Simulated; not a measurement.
# C₄H₉BFN: single points with varied inputs, part 2 of 2

Gaussian basis; the settings change from run to run. Earlier steps stand in the parts before.

### Step 9. wPBEh/aug-pcseg-2

Options: charge +1, multiplicity 2, atoms shaken by 0.08 Å, a grid of angular degree 11.

in.yaml reads:

```yaml
crystal:
  periodic: [false, false, false]
  atoms:
    - {symbol: C, position_ang: [1.639772, 0.502361, 2.560942]}
    - {symbol: C, position_ang: [0.965505, 0.410551, 1.402429]}
    - {symbol: N, position_ang: [0.278827, 0.372353, 0.339829]}
    - {symbol: B, position_ang: [-0.598959, 0.172805, -1.151390]}
    - {symbol: C, position_ang: [-0.019858, -1.039019, -1.831843]}
    - {symbol: C, position_ang: [-1.865165, 0.420448, -0.584932]}
    - {symbol: F, position_ang: [-0.052750, 1.526852, -1.775178]}
    - {symbol: H, position_ang: [1.076372, 0.432167, 3.488769]}
    - {symbol: H, position_ang: [2.368447, -0.384710, 2.660227]}
    - {symbol: H, position_ang: [2.197357, 1.568964, 2.545211]}
    - {symbol: H, position_ang: [-0.643422, -1.069596, -2.854492]}
    - {symbol: H, position_ang: [-0.160192, -1.866440, -1.439726]}
    - {symbol: H, position_ang: [1.055165, -1.068853, -2.014689]}
    - {symbol: H, position_ang: [-2.683982, 0.169789, -1.492396]}
    - {symbol: H, position_ang: [-2.405222, 1.187764, -0.118397]}
    - {symbol: H, position_ang: [-2.309749, -0.593224, 0.125018]}
basis:
  gaussian: {orbitals: aug-pcseg-2, final_grid: {core_spheres: 5, valence_spheres: 4, degree: 11}}
total_charge: 1
magnetization: {spin_polarized: true, initial_magnetization: 1}
hamiltonian: {xc: {name: wPBEh}}
```

Command:

```
$ dft run in.yaml --threads 4 --pin off --events-out ev --progress --plain --max-ram 11315MiB
```

What it wrote (excerpt; [...] marks lines left out):

```text
Functional definition: wPBEh
  name "wPBEh"
  cite "Heyd, Scuseria & Ernzerhof, J. Chem. Phys. 118, 8207 (2003) doi:10.1063/1.1564060"
  cite "Krukau, Vydrov, Izmaylov & Scuseria, J. Chem. Phys. 125, 224106 (2006) doi:10.1063/1.2404663"
  cite "Heyd & Scuseria, J. Chem. Phys. 120, 7274 (2004) doi:10.1063/1.1668634"
  cite "Ernzerhof & Perdew, J. Chem. Phys. 109, 3313 (1998) doi:10.1063/1.476928"
  cite "Perdew, Burke & Ernzerhof, Phys. Rev. Lett. 77, 3865 (1996) doi:10.1103/PhysRevLett.77.3865"
  parent pbe
[...]
1940 factors; their error is unknown
232 factors; integrals over basis functions are off by at most 2.6e-6 eV
[...]
mean field -9159.03446554 eV, -336.5883083921 hartree, gradient 7.8e-6 eV, S^2 0.754360; 9 other end points of the search recorded, 0 dependent functions left out
reference -9159.03450207 eV, -336.5883097347 hartree; 27, 26 occupied and 502, 503 virtual orbitals, 1940 factors
Total energy: -9159.03450207 eV, -336.5883097347 hartree
```

Wall time 2.3 min (4 threads of Arm Neoverse V2, shared host); peak memory 4.3 GiB.

⟨S²⟩ 0.754.

### Step 10. PBE/cc-pVTZ

This run has a point charge of -1.00 e beside it, D3(BJ) with three-body dispersion, high accuracy.

in.yaml reads:

```yaml
crystal:
  periodic: [false, false, false]
  atoms:
    - {symbol: C, position_ang: [1.745577, 0.480188, 2.563707]}
    - {symbol: C, position_ang: [0.994922, 0.390262, 1.334679]}
    - {symbol: N, position_ang: [0.402920, 0.322655, 0.361429]}
    - {symbol: B, position_ang: [-0.467320, 0.236222, -1.088688]}
    - {symbol: C, position_ang: [0.091321, -1.085112, -1.802751]}
    - {symbol: C, position_ang: [-2.001586, 0.232227, -0.626384]}
    - {symbol: F, position_ang: [-0.078453, 1.417998, -1.720070]}
    - {symbol: H, position_ang: [1.066231, 0.436700, 3.416270]}
    - {symbol: H, position_ang: [2.455488, -0.345964, 2.625152]}
    - {symbol: H, position_ang: [2.291348, 1.424693, 2.587811]}
    - {symbol: H, position_ang: [-0.425107, -1.210669, -2.759986]}
    - {symbol: H, position_ang: [-0.086381, -1.995545, -1.221762]}
    - {symbol: H, position_ang: [1.162275, -1.022664, -2.020708]}
    - {symbol: H, position_ang: [-2.635534, 0.180940, -1.517588]}
    - {symbol: H, position_ang: [-2.278781, 1.143200, -0.086370]}
    - {symbol: H, position_ang: [-2.259819, -0.627731, -0.000441]}
basis:
  gaussian: {orbitals: cc-pVTZ, point_charges: [{charge: -1.00, position_ang: [5.944, 0.026, -0.563]}]}
hamiltonian: {xc: {name: PBE}, dispersion: d3bjatm}
accuracy: high
output: {forces: true}
```

The command is unchanged.

What it wrote (excerpt; [...] marks lines left out):

```text
Functional definition: PBE
  name "PBE"
  cite "Perdew, Burke & Ernzerhof, Phys. Rev. Lett. 77, 3865 (1996) doi:10.1103/PhysRevLett.77.3865"
  parent pbe
[...]
6070 factors; integrals over basis functions are off by at most 5.6e-8 eV
[...]
mean field -9171.67953973 eV, -337.0530062974 hartree, gradient 6.0e-8 eV, S^2 0.000000; 0 other end points of the search recorded, 0 dependent functions left out
[...]
reference -9171.67954484 eV, -337.0530064853 hartree; 27, 27 occupied and 309, 309 virtual orbitals, 6070 factors
Total energy: -9171.98891418 eV, -337.0643755986 hartree
Atom 0 at     1.745577     0.480188     2.563707 Å, force    -0.072311    -0.024351    -0.109809 eV/Å
Atom 1 at     0.994922     0.390262     1.334679 Å, force     0.860328     0.088374     1.260920 eV/Å
Atom 2 at     0.402920     0.322655     0.361429 Å, force    -0.953466    -0.144220    -1.411495 eV/Å
[...]
Atom 6 at    -0.078453     1.417998    -1.720070 Å, force    -0.024275     0.390715    -0.253701 eV/Å
Atom 7 at     1.066231     0.436700     3.416270 Å, force    -0.154810    -0.005399     0.188214 eV/Å
Atom 8 at     2.455488    -0.345964     2.625152 Å, force     0.224528    -0.124535    -0.041508 eV/Å
Atom 9 at     2.291348     1.424693     2.587811 Å, force     0.182516     0.150250    -0.027827 eV/Å
Atom 10 at    -0.425107    -1.210669    -2.759986 Å, force    -0.131521    -0.035098    -0.212098 eV/Å
Atom 11 at    -0.086381    -1.995545    -1.221762 Å, force    -0.028233    -0.188968     0.113925 eV/Å
Atom 12 at     1.162275    -1.022664    -2.020708 Å, force     0.161610     0.020151     0.003640 eV/Å
Atom 13 at    -2.635534     0.180940    -1.517588 Å, force    -0.141219    -0.016170    -0.187098 eV/Å
Atom 14 at    -2.278781     1.143200    -0.086370 Å, force    -0.062044     0.188032     0.120422 eV/Å
Atom 15 at    -2.259819    -0.627731    -0.000441 Å, force    -0.049758    -0.172528     0.129128 eV/Å
Dipole moment:     0.957848    -0.111470     1.393502 e Å
```

Wall time 30 s (4 threads of Arm Neoverse V2, shared host); peak memory 3.3 GiB.

Largest force 1.709 eV/Å, dipole 8.14 D.

### Step 11. The runs in one table

| level | charge | multiplicity | geometry | functions | energy (eV) | time |
| --- | --- | --- | --- | --- | --- | --- |
| CAM-B3LYP/cc-pVTZ | 1 | 2 | relaxed, point charge | 336 | -9172.949 | 18 s |
| RPBE/def2-mTZVPP | 0 | 1 | relaxed | 188 | -9184.037 | 7 s |
| revPBE/def2-mTZVP | 1 | 2 | relaxed | 160 | -9171.669 | 11 s |
| wB97X/def2-TZVP | 0 | 1 | shaken | 271 | -9177.229 | 11 s |
| RPBE/cc-pVDZ | 1 | 2 | relaxed | 143 | -9172.743 | 6.5 s |
| rPW86-PBE/pcseg-2 | 1 | 2 | shaken | 336 | -9193.498 | 14 s |
| rPW86-PBE/def2-TZVP | 0 | 1 | relaxed | 271 | -9202.845 | 4.8 s |
| wPBEh/aug-pcseg-2 | 1 | 2 | shaken | 529 | -9159.035 | 2.3 min |
| PBE/cc-pVTZ | 0 | 1 | relaxed, point charge | 336 | -9171.989 | 30 s |

### Step 12. What came out

The summary covers parts 1 to 2.

| quantity | value |
| --- | --- |
| runs | 9 |
| quickest | rPW86-PBE/def2-TZVP, 4.8 s |
| slowest | wPBEh/aug-pcseg-2, 2.3 min |
| spread of total energies, same state and geometry | 18.8 eV |

In words: wPBEh/aug-pcseg-2 took 30 times as long as rPW86-PBE/def2-TZVP. The jobs differ in tasks and options as well as level. At the PBE0-D4/def2-TZVP geometry and in the same state, runs without warnings or point charges leave forces up to 1.28 eV/Å (rPW86-PBE/def2-TZVP), against 14.0 eV/Å where the atoms were moved.
